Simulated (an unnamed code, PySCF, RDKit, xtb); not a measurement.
# Solving AuO, step by step, part 2 of 2

Given the formula AuO (odd number of electrons) and nothing else, which arrangement of the atoms is the most stable in the gas at 298.15 K, and what are its properties?

xtb, the unnamed code and PySCF; isolated molecules.

### 15 The anion at the same geometry (PBE0/def2-TZVPD)

File input.yaml:

```yaml
crystal:
  periodic: [false, false, false]
  atoms:
    - {symbol: Au, position_ang: [0.000000, 0.000000, -0.949082]}
    - {symbol: O, position_ang: [0.000000, 0.000000, 0.949082]}
basis:
  gaussian: {orbitals: def2-TZVPD}
total_charge: -1
hamiltonian: {xc: {name: PBE0}}
scf: {lower_state_search: "off"}
```

Command:

```sh
$ dft run input.yaml --threads 1 --pin off --max-ram 2610MiB --events-out events.jsonl --progress --plain --runs-dir runs
```

What it wrote (excerpt; [...] marks lines left out):

```text
Warning: RAYON_NUM_THREADS=1 ignored (pool sized by the plan → 1); use --threads N
Functional definition: PBE0
  name "PBE0"
[...]
595 factors; their error is unknown
[...]
mean field -5737.96728743 eV, -210.8664084791 hartree, gradient 1.9e-6 eV, S^2 0.000000; 0 other end points of the search recorded, 0 dependent functions left out
reference -5737.96730912 eV, -210.8664092760 hartree; 14, 14 occupied and 69, 69 virtual orbitals, 595 factors
Total energy: -5737.96730912 eV, -210.8664092760 hartree
Checks for a lower state left out: stability, starts, cluster_reference, orbital_swaps, neighbouring_geometries, increment
```

It took 1.1 s on 1 thread of Intel Xeon Platinum 8259CL at 2.50GHz (Skylake/Cascade Lake), shared host.

Parent less the species with the added electron: 1.94 eV.

### 16 Polarisability (PBE0/def2-SVPD)

File calc.py:

```python
import numpy
from pyscf import gto, dft
from pyscf.prop.polarizability import uks

mol = gto.M(
    atom=[
    ('Au', (0.000000, 0.000000, -0.949082)),
    ('O', (0.000000, 0.000000, 0.949082)),
],
    max_memory=1860,
    charge=0,
    basis='def2-svpd',
    spin=1,
    verbose=3,
    ecp={'Au': 'def2-svp'},
)

calc0 = dft.UKS(mol)
calc0.xc = 'pbe0'
calc0 = calc0.density_fit(auxbasis='def2-universal-jkfit')
calc0.max_cycle = 100
calc0.grids.level = 3
calc0.kernel()
if not calc0.converged:
    calc0 = calc0.newton().run(calc0.mo_coeff, calc0.mo_occ)

energy = calc0.e_tot
print('Final energy', energy)
pol = uks.Polarizability(calc0)
alpha = pol.polarizability()
print('isotropic polarizability %.4f bohr^3' % (numpy.trace(alpha) / 3))
alpha_w = pol.polarizability_with_freq(freq=0.0773)
```

Command:

```sh
$ OMP_NUM_THREADS=1 python calc.py
```

What it wrote:

```text
WARN: HOMO -0.758667524677974 >= LUMO -0.758667524677974

WARN: HOMO 0.0627264356711514 >= LUMO 0.0637194496925405

converged SCF energy = -210.700503072754  <S^2> = 0.7669933  2S+1 = 2.0169217
Final energy -210.7005030727537
isotropic polarizability 34.8152 bohr^3
```

### 17 The quartet at the same geometry (PBE0/def2-TZVPD)

File input.yaml:

```yaml
basis:
  gaussian:
    orbitals: def2-TZVPD
crystal:
  periodic: [false, false, false]
  atoms:
    - {symbol: Au, position_ang: [0.000000, 0.000000, -0.949082]}
    - {symbol: O, position_ang: [0.000000, 0.000000, 0.949082]}
hamiltonian:
  xc: {name: PBE0}
magnetization:
  spin_polarized: true
  initial_magnetization: 3
```

Command:

```sh
$ dft run input.yaml --threads 1 --pin off --max-ram 2610MiB --events-out events.jsonl --progress --plain --runs-dir runs
```

What it wrote (excerpt; [...] marks lines left out):

```text
Warning: RAYON_NUM_THREADS=1 ignored (pool sized by the plan → 1); use --threads N
[... 7 set-up lines as earlier in the session ...]
595 factors; their error is unknown
mean field evaluation 1: about -5725.2614 eV, gradient 4.5e1 eV
mean field evaluation 2: about -5597.1391 eV, gradient 1.4e2 eV
mean field evaluation 4: about -5733.8309 eV, gradient 7.0e0 eV
mean field evaluation 8: about -5734.0231 eV, gradient 3.1e-1 eV
mean field evaluation 16: about -5734.0699 eV, gradient 5.2e-4 eV
mean field evaluation 32: about -5734.7021 eV, gradient 2.0e-5 eV
mean field -5734.70209963 eV, -210.7464150409 hartree, gradient 1.8e-5 eV, S^2 3.773225; 2 other end points of the search recorded, 0 dependent functions left out
reference -5734.70213196 eV, -210.7464162288 hartree; 15, 12 occupied and 68, 71 virtual orbitals, 595 factors
Total energy: -5734.70213196 eV, -210.7464162288 hartree
```

Wall time 6.9 s (1 thread of Intel Xeon Platinum 8259CL at 2.50GHz (Skylake/Cascade Lake), shared host).

It lies 1.32 eV above the doublet.

### 18 Stability of the SCF solution (PBE0/def2-SVP)

File run.py:

```python
from pyscf import gto, dft

mol = gto.M(
    atom=[
    ('Au', (0.000000, 0.000000, -0.949082)),
    ('O', (0.000000, 0.000000, 0.949082)),
],
    ecp={'Au': 'def2-svp'},
    max_memory=1860,
    basis='def2-svp',
    charge=0,
    spin=1,
    verbose=3,
)

myscf = dft.UKS(mol)
myscf.xc = 'pbe0'
myscf = myscf.density_fit(auxbasis='def2-universal-jkfit')
myscf.max_cycle = 100
myscf.grids.level = 3
myscf.kernel()
if not myscf.converged:
    myscf = myscf.newton().run(myscf.mo_coeff, myscf.mo_occ)

e_final = myscf.e_tot
print(f'total energy: {e_final:.8f} hartree')
mo_i, mo_e, stable_i, stable_e = myscf.stability(internal=True, external=True, return_status=True)
print('stable: internal', stable_i, 'external', stable_e)
```

Command:

```sh
$ OMP_NUM_THREADS=1 python run.py
```

What it wrote:

```text
WARN: HOMO -0.75954970730359 >= LUMO -0.75954970730359

WARN: HOMO 0.0545035727031738 >= LUMO 0.0545572848235255

converged SCF energy = -210.692541331918  <S^2> = 0.76778841  2S+1 = 2.01771
total energy: -210.69254133 hartree
<class 'pyscf.df.df_jk.DFUKS'> wavefunction is stable in the internal stability analysis
<class 'pyscf.df.df_jk.DFUKS'> wavefunction is stable in the real -> complex stability analysis
<class 'pyscf.df.df_jk.DFUKS'> wavefunction has an UHF/UKS -> GHF/GKS instability
stable: internal True external False
```

The stability test raises a flag; for an open shell a flag towards a general spinor solution can be the free rotation of the spin.

### 19 Summary of results

This closing draws on all 2 parts.

```
                                                       quantity                                                                  value
                                         lowest structure found                                                  [O][Au], doublet, C∞v
                                                         funnel  3 starts, 1 minima at GFN2-xTB, 1 screening runs, 1 relaxed, 1 ranked
harmonic wavenumbers, lowest and highest (PBE0-D3(BJ)/def2-SVP)                                                       572 and 572 cm⁻¹
                            rotational constants, same geometry                                                            0.3162 cm⁻¹
                                dipole moment (PBE0/def2-TZVPD)                                                                 3.49 D
           HOMO energy (highest over α and β) (PBE0/def2-TZVPD)                                                               -7.54 eV
            LUMO energy (lowest over α and β) (PBE0/def2-TZVPD)                                                               -3.66 eV
                         lowest excitation (TD-B3LYP/def2-SVPD)                                                    0.23 eV (f = 0.000)
             vertical ionisation energy (to the singlet cation)                                                               11.92 eV
                                     vertical electron affinity                                                                1.94 eV
                                  vertical quartet less doublet                                                               +1.32 eV
```

`[O][Au]` comes out lowest. Spin-orbit coupling, which matters for elements this heavy, is left out. A measured dipole moment is 2.94 D (Liu, Meijer, Perez-Rios, Phys. Chem. Chem. Phys. 22 (2020) 24191). The calculated dipole moment of 3.49 D is off by +0.55 D. The lowest root, under 0.4 eV, can be the other component of a degenerate ground state rather than an excitation. The stability test raises a flag; for an open shell a flag towards a general spinor solution can be the free rotation of the spin. Measured bands beside the harmonic value that lies nearest after scaling by 0.96 (printed unscaled): 619.2 cm⁻¹ (molecule matrix; quoted in “Observation and Characterization of the Hg‐O Diatomic Molecule: A Matrix‐Isolation and Quantum‐Chemical Investigation”, 2022, pmc:10107950), calculated 572 cm⁻¹. The calculated value lies -7.7 % away; anharmonicity is left out, and bands are matched by nearness alone, so a match can be wrong and a large miss can look smaller than it is. Two atoms have one connectivity; only another electronic state could lie lower.
